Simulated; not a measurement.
# SmTi2C: what a guessed cell relaxes into, part 2 of 2

The task: take a trial cell of SmTi2C to zero force and stress.

DFT PBE, scalar-relativistic, plane waves, PAW; 4f electrons in the core of a trivalent norm-conserving potential. The steps go on from the part before.

**4. Spin check on a coarse mesh**

input.yaml

```yaml
crystal:
  lattice:
    - [3.9361982002, 0.0, 0.0]
    - [0.0, 3.9361982002, 0.0]
    - [0.0, 0.0, 5.8384483441]
  atoms:
    - { symbol: Sm, position: [0.5, 0.5, 0.0] }
    - { symbol: Ti, position: [0.5, 0.0, 0.5713664315], spin: 1.0 }
    - { symbol: Ti, position: [0.0, 0.5, 0.4286335685], spin: 1.0 }
    - { symbol: C, position: [0.0, 0.0, 0.5] }
basis:
  ecutwfc: 690
kpoints:
  mp_grid: { grid: [4, 4, 4] }
hamiltonian:
  xc: pbe
  pseudopotentials:
    kind: paw
    paw: { Sm: "pseudopotentials/pbe/nc/lanthanide_3plus/Sm.nc.paw" }
scf:
  occupations: { method: gaussian, width: 0.1 }
  lower_state_search: "off"
output:
  forces: true
  stress: true
  eigenvalues: true
  populations: true
magnetization:
  spin_polarized: true
```

Started as:

```console
$ dft run input.yaml --threads 1 --pin off --max-ram 2560MiB --backend cpu --events-out ev --progress --plain --runs-dir out
```

Standard output, cut to the lines that bear on the results:

```text
[...]
SCF converged after 20 iterations
Magnetization: 0.7689 μB (19.8845 up, 19.1155 down)
Absolute magnetization: 0.8309 μB (∫|ρ↑−ρ↓|, with the PAW one-centre terms)
Spin contamination: 0.0139 ħ² per cell (⟨S²⟩ above its minimum at these occupations)
Per-site moments (μB) at R_I (Å): [(0.05178938346534821, 1.313292422794111), (0.1783701020082736, 0.8298355202679477), (0.1783701020082737, 0.8298355202679477), (-0.017531274148283805, 0.8298355202679477)]
Free energy (F): -6338.898814 eV
[...]
E sigma→0 (E₀):  -6338.884777 eV
Entropy (-TS):   -0.028074 eV (-7.019 meV/atom)
Fermi energy:    9.117277 eV
[...]
--- Forces (eV/Å), atoms counted from 1 ---
  atom   1  Sm     0.00000000     0.00000000     0.00000000
  atom   2  Ti     0.00000000     0.00000000    -0.03041418
  atom   3  Ti     0.00000000     0.00000000     0.03041418
  atom   4  C      0.00000000     0.00000000     0.00000000
[...]
--- Stress (GPa, compression-positive) ---
        0.419194       0.000000      -0.000000
        0.000000       0.419194       0.000000
        0.000000       0.000000      -0.006990
  P = ⅓ Tr σ = 0.2771 GPa (2.771 kbar)
--- Band table (eV; the first three rows and the last of 36) ---
  k-point 0 ↑: bands = ["-47.5986", "-47.5103", "-32.2419", "-24.0318", "-24.0318", "-23.8464", "-23.8359", "-23.6937", "-23.6937", "-11.5999", "-11.5368", "-11.5368", "-1.3249", "5.5787", "6.5732", "7.3469", "7.8084", "7.8084", "8.6482", "8.6987", "9.2066", "9.2066", "10.8193", [...]
--- Löwdin populations: 4 sites ---
  site symbol       q [e]    m [muB]
     0     Sm     10.9549     0.0950
     1     Ti     11.4654     0.3395
     2     Ti     11.4654     0.3395
     3      C      4.9044    -0.0266
  spilling = 0.005384 (of n_electrons = 39.000000)
```

Wall time 34 s (1 thread of Intel Xeon at 2.70GHz, shared host); peak memory 0.47 GiB.

Per atom:

| atom | moment in the atom's sphere (μB) | Löwdin electrons |
| --- | --- | --- |
| Sm1 | 0.05 | 10.95 |
| Ti2 | 0.18 | 11.47 |
| Ti3 | 0.18 | 11.47 |
| C4 | -0.02 | 4.90 |

The Löwdin counts miss 0.21 of the 39 electrons, which the atomic orbitals do not span, so they are no charges.

The same cell is solved with trial moments on Ti. The largest site moment that stays is 0.18 μB and the cell's total 0.77 μB. The workflow keeps spin only above 0.25 μB on a site, so the next run goes without spin, although a moment survived, so a magnetic state may lie a little lower.

**5. Relaxation on the finer mesh**

The end of the coarse run is made exact in the group found at a tolerance of 0.06 Å and reduced to its primitive cell.

input.yaml

```yaml
crystal:
  lattice:
    - [3.9361982002, 0.0, 0.0]
    - [0.0, 3.9361982002, 0.0]
    - [0.0, 0.0, 5.8384483441]
  atoms:
    - { symbol: Sm, position: [0.5, 0.5, 0.0] }
    - { symbol: Ti, position: [0.5, 0.0, 0.5713664315] }
    - { symbol: Ti, position: [0.0, 0.5, 0.4286335685] }
    - { symbol: C, position: [0.0, 0.0, 0.5] }
basis:
  ecutwfc: 690
kpoints:
  mp_grid: { grid: [12, 12, 8] }
hamiltonian:
  xc: pbe
  pseudopotentials:
    kind: paw
    paw: { Sm: "pseudopotentials/pbe/nc/lanthanide_3plus/Sm.nc.paw" }
scf:
  occupations: { method: gaussian, width: 0.1 }
output:
  forces: true
  stress: true
  eigenvalues: true
relax:
  adjacent_minimum: "off"
  f_tol: 0.01
  max_steps: 80
  cell: { stress_tol: 0.05 }
```

Started as:

```console
$ dft run input.yaml --threads 1 --pin off --max-ram 2560MiB --backend cpu --events-out ev --progress --plain --runs-dir out
```

Standard output, cut to the lines that bear on the results:

```text
Warning: RAYON_NUM_THREADS=1 ignored (pool sized by the plan → 1); use --threads N
Sm: read from a norm-conserving record beside PAW files; such a site has no one-centre terms, and under a hybrid no exact exchange with its core (scaled_semilocal), whatever hamiltonian.pseudopotentials.frozen_core_exchange says
[...]
Pseudopotentials: kind: paw
Pseudopotential: Sm, nc, valence charge 11, recommended cutoff 680.284656 eV (normal), <dir>
Pseudopotential: Ti, paw, valence charge 12, recommended cutoff 420 eV (normal), Ti.paw
Pseudopotential: C, paw, valence charge 4, recommended cutoff 420 eV (normal), C.paw
Functional definition: PBE
[...]
Crystal: 4 atoms, lattice volume = 90.459 Å³
Basis set: ecut = 690 eV, 3725 PW (Γ), exchange–correlation on 72×72×108 points (8 copies of the dense FFT grid, shifted against one another)
[...]
  atom   4  C     -0.00000000    -0.00000000    -0.00000000
[...]
--- Stress (GPa, compression-positive) ---
        0.039251       0.000000      -0.000000
        0.000000       0.039251      -0.000000
       -0.000000      -0.000000      -0.010454
  P = ⅓ Tr σ = 0.0227 GPa (0.227 kbar)
--- Band table (eV; the first three rows and the last of 140) ---
[... band rows left out ...]
[...]
--- Relaxed structure (2 steps of the walk, 2 accepted, 1 SCFs on fresh bases) ---
  F+E_penalty+E_count = -6338.86886527 eV   max|allowed force component| = 6.606e-3 eV/Å   (the final SCF, on the basis selected at the relaxed cell)
  cell:  # Å, volume = 90.4128 Å³
    - [3.939717764976909, 4.2218908362893235e-35, 3.3775126690314588e-34]
    - [4.2218908362893235e-35, 3.939717764976909, 0.0]
    - [5.009766339683184e-34, 0.0, 5.825050054206812]
  atoms:
    - { symbol: Sm, position: [0.5, 0.5, 0.0] }
    - { symbol: Ti, position: [0.5, 7.801474355551772e-70, 0.572509156021843] }
    - { symbol: Ti, position: [9.938638758936978e-36, 0.5, 0.42749084397815695] }
    - { symbol: C, position: [1.299668145399451e-35, 0.0, 0.5] }
```

Run time: 3 min. Hardware: 1 thread of Intel Xeon at 2.70GHz, shared host; peak memory 0.79 GiB.

Relaxation path:

```
step  energy from step 1 (eV/cell)  largest force component (eV/Å)  pressure (GPa)  volume (Å³)
   1                        0.0000                          0.0674            0.22        90.46
   2                       -0.0007                          0.0066            0.02        90.41
   3                       -0.0007                          0.0066            0.02        90.41
```

Step 1 is the start. Step 3 repeats the geometry before it on a plane-wave basis chosen anew for that cell, so its energy need not be comparable with the rows above.

|  | before | after | change |
| --- | --- | --- | --- |
| a (Å) | 3.936 | 3.940 | +0.1 % |
| b (Å) | 3.936 | 3.940 | +0.1 % |
| c (Å) | 5.838 | 5.825 | -0.2 % |
| volume (Å³/atom) | 22.61 | 22.60 | -0.1 % |
| shortest distance (Å) | 2.012 | 2.015 | +0.1 % |
| space group (0.01 Å) | P-4m2 | P-4m2 | same |

Forces and stress were held to the start's 8 operations: a distortion of lower symmetry was not tested.

**6. Changed: ecutwfc left out**

input.yaml

```yaml
crystal:
  lattice:
    - [3.939717765, 0.0, 0.0]
    - [0.0, 3.939717765, 0.0]
    - [0.0, 0.0, 5.8250500542]
  atoms:
    - { symbol: Sm, position: [0.5, 0.5, 0.0] }
    - { symbol: Ti, position: [0.5, 0.0, 0.572509156] }
    - { symbol: Ti, position: [0.0, 0.5, 0.427490844] }
    - { symbol: C, position: [0.0, 0.0, 0.5] }
kpoints:
  mp_grid: { grid: [12, 12, 8] }
hamiltonian:
  xc: pbe
  pseudopotentials:
    kind: paw
    paw: { Sm: "pseudopotentials/pbe/nc/lanthanide_3plus/Sm.nc.paw" }
scf:
  occupations: { method: gaussian, width: 0.1 }
output:
  forces: true
  eigenvalues: true
  stress: true
```

Started as:

```console
$ dft run input.yaml --threads 1 --pin off --max-ram 2560MiB --backend cpu --events-out ev --progress --plain --runs-dir out
```

Standard output, cut to the lines that bear on the results:

```text
Warning: RAYON_NUM_THREADS=1 ignored (pool sized by the plan → 1); use --threads N
Sm: read from a norm-conserving record beside PAW files; such a site has no one-centre terms, and under a hybrid no exact exchange with its core (scaled_semilocal), whatever hamiltonian.pseudopotentials.frozen_core_exchange says
[...]
Pseudopotentials: kind: paw
Pseudopotential: Sm, nc, valence charge 11, recommended cutoff 680.284656 eV (normal), <dir>
Pseudopotential: Ti, paw, valence charge 12, recommended cutoff 420 eV (normal), Ti.paw
Pseudopotential: C, paw, valence charge 4, recommended cutoff 420 eV (normal), C.paw
Functional definition: PBE
[...]
Crystal: 4 atoms, lattice volume = 90.413 Å³
Basis set: ecut = 680.284656 eV, 3645 PW (Γ), exchange–correlation on 72×72×100 points (8 copies of the dense FFT grid, shifted against one another)
[...]
SCF iter   1: F=—  HF=-6340.440329 eV  |F-HF|=—  |Δ(HF+E_count)|=         —  Δρ=7.46e-2  dr2=7.45e0  ethr=3.10e-3  ⟨swp⟩=4.5  Hψ=14554  notcnv=0
[...]
SCF iter  10: F=-6338.868806 eV  HF=-6338.868806 eV  |F-HF|=2.87e-9  |Δ(HF+E_count)|=   1.15e-8  Δρ=2.76e-6  dr2=9.18e-9  ethr=2.56e-10  ⟨swp⟩=5.6  Hψ=13570  notcnv=0
[...]
SCF converged after 10 iterations
Free energy (F): -6338.868806 eV
[...]
E sigma→0 (E₀):  -6338.852791 eV
Entropy (-TS):   -0.032031 eV (-8.008 meV/atom)
Fermi energy:    9.121463 eV
[...]
--- Forces (eV/Å), atoms counted from 1 ---
  atom   1  Sm    -0.00000000    -0.00000000     0.00000000
  atom   2  Ti     0.00000000    -0.00000000    -0.00663268
  atom   3  Ti     0.00000000    -0.00000000     0.00663268
  atom   4  C      0.00000000     0.00000000    -0.00000000
[...]
--- Stress (GPa, compression-positive) ---
        0.039339       0.000000      -0.000000
        0.000000       0.039339      -0.000000
       -0.000000      -0.000000      -0.010571
  P = ⅓ Tr σ = 0.0227 GPa (0.227 kbar)
--- Band table (eV; the first three rows and the last of 140) ---
[... band rows left out ...]
[...]
```

Wall time 69 s (1 thread of Intel Xeon at 2.70GHz, shared host); peak memory 0.72 GiB.

| run | ending | energy change | pressure (GPa) | gap (eV) | force (eV/Å) | cycles | time |
| --- | --- | --- | --- | --- | --- | --- | --- |
| step 5 | converged | 0 | 0.0 | 0.00 | 0.01 | - | 3 min |
| variant | converged | 0.0 meV/atom | 0.0 | 0.00 | 0.01 | 10 | 69 s |

Changing the cutoff leaves the energy as it was (0.0 meV/atom).

**7. Summary of results**

What follows sums up all 2 parts. Changes of volume or cell count from the first structure of part 1.

| quantity | value |
| --- | --- |
| symmetry at the end (tolerance 0.05 Å) | space group P-4m2 (No. 115) |
| conventional cell | a = 3.940 Å, b = 3.940 Å, c = 5.825 Å, α = 90.00°, β = 90.00°, γ = 90.00° |
| volume | 22.60 Å³/atom |
| energy over the elements | +0.41 eV/atom |
| gap on the mesh | none (metal) |

In words: The space group P-4m2 (No. 115) is kept, and the volume per atom grows by 13.8 % from the first guess. The formation energy is positive, so the separate elements lie lower. No finished test with a distortion of lower symmetry is shown, so the end may be a saddle point. Spin-orbit coupling is left out for Sm. The lanthanide's 4f electrons sit in the core of its potential, so it is trivalent by construction and shows no f bands or moments. Other magnetic orders were not searched.

